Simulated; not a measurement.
# CdAg: a two-dimensional strain map

The task, for CdAg: map the energy over biaxial and axial strain.

Computed with an electronic-structure code (DFT PBEsol, scalar-relativistic, plane waves, PAW, unless a step's input says otherwise).

## (1) Starting point

Symmetry: Pm-3m, No. 221, cubic system. Conventional cell: a = 3.330 Å, b = 3.330 Å, c = 3.330 Å, α = 90.00°, β = 90.00°, γ = 90.00°. Cd (site symmetry m-3m) has 8 Ag at 2.88 Å in its first shell of neighbours. Ag (site symmetry m-3m) has 8 Cd at 2.88 Å in its first shell of neighbours.

As a file:

```cif
data_structure
_symmetry_space_group_name_H-M 'Pm-3m'
_symmetry_Int_Tables_number 221
_cell_length_a 3.3300
_cell_length_b 3.3300
_cell_length_c 3.3300
_cell_angle_alpha 90.000
_cell_angle_beta 90.000
_cell_angle_gamma 90.000
_cell_volume 36.93
loop_
_atom_site_label
_atom_site_type_symbol
_atom_site_symmetry_multiplicity
_atom_site_Wyckoff_symbol
_atom_site_fract_x
_atom_site_fract_y
_atom_site_fract_z
_atom_site_occupancy
Cd1 Cd 1 b 0.50000 0.50000 0.50000 1
Ag1 Ag 1 a 0.00000 0.00000 0.00000 1
```

The cell is taken as given, not relaxed at this level.

## (2) The reference cell

Reference values: F = -15706.4669 eV; pressure -1.83 GPa; largest force 0.000 eV/Å; gap on the mesh none (metal). It was computed beforehand with the settings of the runs below.

## (3) Next: a two-dimensional strain map

The cell is strained by p along both x and y and by q along z, with fractional coordinates fixed.

## (4) p = -0.050, q = -0.050

input.yaml reads:

```yaml
crystal:
  lattice:
    - [3.1635, 0.0, 0.0]
    - [0.0, 3.1635, 0.0]
    - [0.0, 0.0, 3.1635]
  atoms:
    - { symbol: Cd, position: [0.5, 0.5, 0.5] }
    - { symbol: Ag, position: [0.0, 0.0, 0.0] }
basis:
  ecutwfc: 420
kpoints:
  mp_grid: { grid: [14, 14, 14] }
hamiltonian:
  xc: pbesol
scf:
  occupations: { method: gaussian, width: 0.15 }
output:
  forces: true
  stress: true
  eigenvalues: true
```

On the command line:

```console
dft run input.yaml --threads 1 --pin off --max-ram 2560MiB --backend cpu --events-out ev --progress --plain --runs-dir out
```

What it wrote, cut to the lines that bear on the results:

```text
Warning: RAYON_NUM_THREADS=1 ignored (pool sized by the plan → 1); use --threads N
[...]
Pseudopotentials: kind: paw
Pseudopotential: Cd, paw, valence charge 20, recommended cutoff 420 eV (normal), Cd.paw
Pseudopotential: Ag, paw, valence charge 19, recommended cutoff 420 eV (normal), Ag.paw
Functional definition: PBEsol
[...]
Crystal: 2 atoms, lattice volume = 31.659 Å³
Basis set: ecut = 420 eV, 619 PW (Γ), exchange–correlation on 48×48×48 points (8 copies of the dense FFT grid, shifted against one another)
Bands: 24, of which v1, the nominal top of the filled ones, is band 20 counted from 1 (19 counted from 0)
Symmetry: 48 space group operations
Space group: Pm-3m (ITA 221), of the structure as read, at distance tolerance 3.2e-5 Å
[...]
SCF iter   6: F=-15706.239041 eV  HF=-15706.239041 eV  |F-HF|=3.85e-9  |Δ(HF+E_count)|=   1.26e-9  Δρ=5.66e-6  dr2=8.14e-9  ethr=2.56e-10  ⟨swp⟩=4.6  Hψ=8902  notcnv=0
[...]
SCF converged after 6 iterations
Free energy (F): -15706.239041 eV
[...]
E sigma→0 (E₀):  -15706.237349 eV
Entropy (-TS):   -0.003385 eV (-1.692 meV/atom)
Fermi energy:    20.293532 eV
[...]
--- Forces (eV/Å), atoms counted from 1 ---
  atom   1  Cd     0.00000000    -0.00000000     0.00000000
  atom   2  Ag    -0.00000000     0.00000000    -0.00000000
[...]
--- Stress (GPa, compression-positive) ---
       18.954734       0.000000       0.000000
        0.000000      18.954734       0.000000
       -0.000000       0.000000      18.954734
  P = ⅓ Tr σ = 18.9547 GPa (189.547 kbar)
--- Band table (eV; the first three rows and the last of 120) ---
[... band rows left out ...]
[...]
```

Wall time 4.5 s (1 thread of Arm Neoverse V1, shared host); peak memory 0.35 GiB.

## (5) Point p = -0.050, q = 0.000

Changes to input.yaml since step 4:

```diff
@@ -4,3 +4,3 @@
     - [0.0, 3.1635, 0.0]
-    - [0.0, 0.0, 3.1635]
+    - [0.0, 0.0, 3.33]
   atoms:
```

On the command line:

```console
dft run input.yaml --threads 1 --pin off --max-ram 2560MiB --backend cpu --events-out ev --progress --plain --runs-dir out
```

What it wrote, cut to the lines that bear on the results:

```text
Warning: RAYON_NUM_THREADS=1 ignored (pool sized by the plan → 1); use --threads N
[...]
[... 4 set-up lines as earlier in the session ...]
[...]
Crystal: 2 atoms, lattice volume = 33.326 Å³
[...]
Entropy (-TS):   -0.004966 eV (-2.483 meV/atom)
Fermi energy:    18.983187 eV
[...]
--- Forces (eV/Å), atoms counted from 1 ---
  atom   1  Cd     0.00000000    -0.00000000     0.00000000
  atom   2  Ag    -0.00000000    -0.00000000     0.00000000
[...]
--- Stress (GPa, compression-positive) ---
       10.136458       0.000000       0.000000
        0.000000      10.136458       0.000000
        0.000000       0.000000      10.354323
  P = ⅓ Tr σ = 10.2091 GPa (102.091 kbar)
--- Band table (eV; the first three rows and the last of 288) ---
[... band rows left out ...]
[...]
```

It took 11 s on 1 thread of Arm Neoverse V1, shared host; peak memory 0.44 GiB.

## (6) At p = -0.050, q = 0.050

Changes to input.yaml since step 5:

```diff
@@ -4,3 +4,3 @@
     - [0.0, 3.1635, 0.0]
-    - [0.0, 0.0, 3.33]
+    - [0.0, 0.0, 3.4965]
   atoms:
```

On the command line:

```console
dft run input.yaml --threads 1 --pin off --max-ram 2560MiB --backend cpu --events-out ev --progress --plain --runs-dir out
```

What it wrote, cut to the lines that bear on the results:

```text
[...]
SCF converged after 6 iterations
Free energy (F): -15706.458067 eV
[...]
E sigma→0 (E₀):  -15706.455954 eV
Entropy (-TS):   -0.004226 eV (-2.113 meV/atom)
Fermi energy:    17.832505 eV
[...]
--- Forces (eV/Å), atoms counted from 1 ---
  atom   1  Cd     0.00000000    -0.00000000     0.00000000
  atom   2  Ag    -0.00000000    -0.00000000     0.00000000
[...]
--- Stress (GPa, compression-positive) ---
        3.844044       0.000000       0.000000
        0.000000       3.844044       0.000000
        0.000000       0.000000       3.463294
  P = ⅓ Tr σ = 3.7171 GPa (37.171 kbar)
--- Band table (eV; the first three rows and the last of 288) ---
  k-point 0: bands = ["-85.0178", "-74.6889", "-46.0970", "-46.0928", "-46.0928", "-38.2012", "-38.1674", "-38.1674", "8.1725", "8.2431", "8.5830", "9.0109", "9.0109", "9.1874", "12.3329", "12.5779", "13.4574", "13.4574", "13.5370", "21.1281", "23.8967", "23.8967", "26.5997", "29.7573"]
[...]
```

Wall time 11 s (1 thread of Arm Neoverse V1, shared host); peak memory 0.45 GiB.

## (7) At p = 0.000, q = -0.050

Changes to input.yaml since step 6:

```diff
@@ -2,5 +2,5 @@
   lattice:
-    - [3.1635, 0.0, 0.0]
-    - [0.0, 3.1635, 0.0]
-    - [0.0, 0.0, 3.4965]
+    - [3.33, 0.0, 0.0]
+    - [0.0, 3.33, 0.0]
+    - [0.0, 0.0, 3.1635]
   atoms:
```

On the command line:

```console
dft run input.yaml --threads 1 --pin off --max-ram 2560MiB --backend cpu --events-out ev --progress --plain --runs-dir out
```

What it wrote, cut to the lines that bear on the results:

```text
Warning: RAYON_NUM_THREADS=1 ignored (pool sized by the plan → 1); use --threads N
[...]
[... 4 set-up lines as earlier in the session ...]
[...]
Crystal: 2 atoms, lattice volume = 35.080 Å³
[...]
Entropy (-TS):   -0.005160 eV (-2.580 meV/atom)
Fermi energy:    17.783665 eV
[...]
--- Forces (eV/Å), atoms counted from 1 ---
  atom   1  Cd     0.00000000    -0.00000000    -0.00000000
  atom   2  Ag     0.00000000     0.00000000     0.00000000
[...]
--- Stress (GPa, compression-positive) ---
        3.112190      -0.000000      -0.000000
       -0.000000       3.112190      -0.000000
       -0.000000      -0.000000       4.019995
  P = ⅓ Tr σ = 3.4148 GPa (34.148 kbar)
--- Band table (eV; the first three rows and the last of 288) ---
[... band rows left out ...]
[...]
```

It took 11 s on 1 thread of Arm Neoverse V1, shared host; peak memory 0.45 GiB.

## (8) Point p = 0.000, q = 0.050

Changes to input.yaml since step 7:

```diff
@@ -4,3 +4,3 @@
     - [0.0, 3.33, 0.0]
-    - [0.0, 0.0, 3.1635]
+    - [0.0, 0.0, 3.4965]
   atoms:
```

On the command line:

```console
dft run input.yaml --threads 1 --pin off --max-ram 2560MiB --backend cpu --events-out ev --progress --plain --runs-dir out
```

What it wrote, cut to the lines that bear on the results:

```text
[...]
SCF converged after 6 iterations
Free energy (F): -15706.424943 eV
[...]
E sigma→0 (E₀):  -15706.422382 eV
Entropy (-TS):   -0.005120 eV (-2.560 meV/atom)
Fermi energy:    15.614139 eV
[...]
--- Forces (eV/Å), atoms counted from 1 ---
  atom   1  Cd     0.00000000    -0.00000000    -0.00000000
  atom   2  Ag    -0.00000000     0.00000000     0.00000000
[...]
--- Stress (GPa, compression-positive) ---
       -5.586217      -0.000000      -0.000000
       -0.000000      -5.586217      -0.000000
       -0.000000      -0.000000      -5.163720
  P = ⅓ Tr σ = -5.4454 GPa (-54.454 kbar)
--- Band table (eV; the first three rows and the last of 288) ---
  k-point 0: bands = ["-87.0499", "-76.6170", "-48.1273", "-48.1273", "-48.1272", "-40.1172", "-40.1057", "-40.1057", "6.3999", "6.4440", "7.0349", "7.0349", "7.1025", "7.1472", "10.5523", "10.6535", "11.4245", "11.4245", "11.4643", "19.6519", "20.9313", "20.9313", "24.2258", "26.0722"]
[...]
```

It took 11 s on 1 thread of Arm Neoverse V1, shared host; peak memory 0.46 GiB.

## (9) Point p = 0.050, q = -0.050

Changes to input.yaml since step 8:

```diff
@@ -2,5 +2,5 @@
   lattice:
-    - [3.33, 0.0, 0.0]
-    - [0.0, 3.33, 0.0]
-    - [0.0, 0.0, 3.4965]
+    - [3.4965, 0.0, 0.0]
+    - [0.0, 3.4965, 0.0]
+    - [0.0, 0.0, 3.1635]
   atoms:
```

On the command line:

```console
dft run input.yaml --threads 1 --pin off --max-ram 2560MiB --backend cpu --events-out ev --progress --plain --runs-dir out
```

What it wrote, cut to the lines that bear on the results:

```text
Warning: RAYON_NUM_THREADS=1 ignored (pool sized by the plan → 1); use --threads N
[...]
[... 4 set-up lines as earlier in the session ...]
[...]
Crystal: 2 atoms, lattice volume = 38.675 Å³
[...]
Entropy (-TS):   -0.006844 eV (-3.422 meV/atom)
Fermi energy:    15.649591 eV
[...]
--- Forces (eV/Å), atoms counted from 1 ---
  atom   1  Cd     0.00000000    -0.00000000     0.00000000
  atom   2  Ag     0.00000000    -0.00000000     0.00000000
[...]
--- Stress (GPa, compression-positive) ---
       -5.418905       0.000000       0.000000
        0.000000      -5.418905       0.000000
        0.000000       0.000000      -4.599131
  P = ⅓ Tr σ = -5.1456 GPa (-51.456 kbar)
--- Band table (eV; the first three rows and the last of 288) ---
[... band rows left out ...]
[...]
```

It took 12 s on 1 thread of Arm Neoverse V1, shared host; peak memory 0.46 GiB.

## (10) Point p = 0.050, q = 0.000

Changes to input.yaml since step 9:

```diff
@@ -4,3 +4,3 @@
     - [0.0, 3.4965, 0.0]
-    - [0.0, 0.0, 3.1635]
+    - [0.0, 0.0, 3.33]
   atoms:
```

On the command line:

```console
dft run input.yaml --threads 1 --pin off --max-ram 2560MiB --backend cpu --events-out ev --progress --plain --runs-dir out
```

What it wrote, cut to the lines that bear on the results:

```text
[...]
SCF converged after 6 iterations
Free energy (F): -15706.339349 eV
[...]
E sigma→0 (E₀):  -15706.336336 eV
Entropy (-TS):   -0.006027 eV (-3.013 meV/atom)
Fermi energy:    14.641856 eV
[...]
--- Forces (eV/Å), atoms counted from 1 ---
  atom   1  Cd     0.00000000     0.00000000     0.00000000
  atom   2  Ag    -0.00000000    -0.00000000     0.00000000
[...]
--- Stress (GPa, compression-positive) ---
       -8.206481       0.000000       0.000000
        0.000000      -8.206481       0.000000
        0.000000       0.000000      -7.930953
  P = ⅓ Tr σ = -8.1146 GPa (-81.146 kbar)
--- Band table (eV; the first three rows and the last of 288) ---
  k-point 0: bands = ["-87.9525", "-77.4603", "-49.0305", "-49.0305", "-49.0301", "-40.9582", "-40.9582", "-40.9460", "5.5800", "5.6341", "6.1211", "6.1875", "6.1875", "6.5244", "9.7290", "9.8324", "10.5205", "10.5656", "10.5656", "19.0106", "19.0106", "20.2917", "22.8182", "24.4002"]
[...]
```

Wall time 12 s (1 thread of Arm Neoverse V1, shared host); peak memory 0.47 GiB.

## (11) Point p = 0.050, q = 0.050

Changes to input.yaml since step 10:

```diff
@@ -4,3 +4,3 @@
     - [0.0, 3.4965, 0.0]
-    - [0.0, 0.0, 3.33]
+    - [0.0, 0.0, 3.4965]
   atoms:
```

On the command line:

```console
dft run input.yaml --threads 1 --pin off --max-ram 2560MiB --backend cpu --events-out ev --progress --plain --runs-dir out
```

What it wrote, cut to the lines that bear on the results:

```text
Warning: RAYON_NUM_THREADS=1 ignored (pool sized by the plan → 1); use --threads N
[...]
[... 4 set-up lines as earlier in the session ...]
[...]
Crystal: 2 atoms, lattice volume = 42.747 Å³
[...]
Entropy (-TS):   -0.007562 eV (-3.781 meV/atom)
Fermi energy:    13.740202 eV
[...]
--- Forces (eV/Å), atoms counted from 1 ---
  atom   1  Cd    -0.00000000     0.00000000     0.00000000
  atom   2  Ag    -0.00000000     0.00000000     0.00000000
[...]
--- Stress (GPa, compression-positive) ---
      -10.027292      -0.000000       0.000000
       -0.000000     -10.027292       0.000000
        0.000000      -0.000000     -10.027292
  P = ⅓ Tr σ = -10.0273 GPa (-100.273 kbar)
--- Band table (eV; the first three rows and the last of 120) ---
[... band rows left out ...]
[...]
```

It took 5.6 s on 1 thread of Arm Neoverse V1, shared host; peak memory 0.37 GiB.

## (12) At p = -0.050, q = -0.025

Changes to input.yaml since step 11:

```diff
@@ -2,5 +2,5 @@
   lattice:
-    - [3.4965, 0.0, 0.0]
-    - [0.0, 3.4965, 0.0]
-    - [0.0, 0.0, 3.4965]
+    - [3.1635, 0.0, 0.0]
+    - [0.0, 3.1635, 0.0]
+    - [0.0, 0.0, 3.24675]
   atoms:
```

On the command line:

```console
dft run input.yaml --threads 1 --pin off --max-ram 2560MiB --backend cpu --events-out ev --progress --plain --runs-dir out
```

What it wrote, cut to the lines that bear on the results:

```text
[...]
SCF converged after 6 iterations
Free energy (F): -15706.324432 eV
[...]
E sigma→0 (E₀):  -15706.322242 eV
Entropy (-TS):   -0.004380 eV (-2.190 meV/atom)
Fermi energy:    19.622708 eV
[...]
--- Forces (eV/Å), atoms counted from 1 ---
  atom   1  Cd     0.00000000    -0.00000000     0.00000000
  atom   2  Ag    -0.00000000    -0.00000000     0.00000000
[...]
--- Stress (GPa, compression-positive) ---
       14.310323       0.000000       0.000000
        0.000000      14.310323       0.000000
        0.000000       0.000000      14.086686
  P = ⅓ Tr σ = 14.2358 GPa (142.358 kbar)
--- Band table (eV; the first three rows and the last of 288) ---
  k-point 0: bands = ["-83.4127", "-73.1704", "-44.4926", "-44.4905", "-44.4905", "-36.6698", "-36.6585", "-36.6585", "9.6055", "9.6244", "9.7221", "10.5945", "10.5945", "10.6576", "13.9433", "14.0310", "15.0713", "15.0713", "15.0906", "24.3092", "25.0838", "25.0838", "30.5793", "31.4618"]
[...]
```

Run time: 11 s. Hardware: 1 thread of Arm Neoverse V1, shared host; peak memory 0.44 GiB.

[end of part 1 of 3]
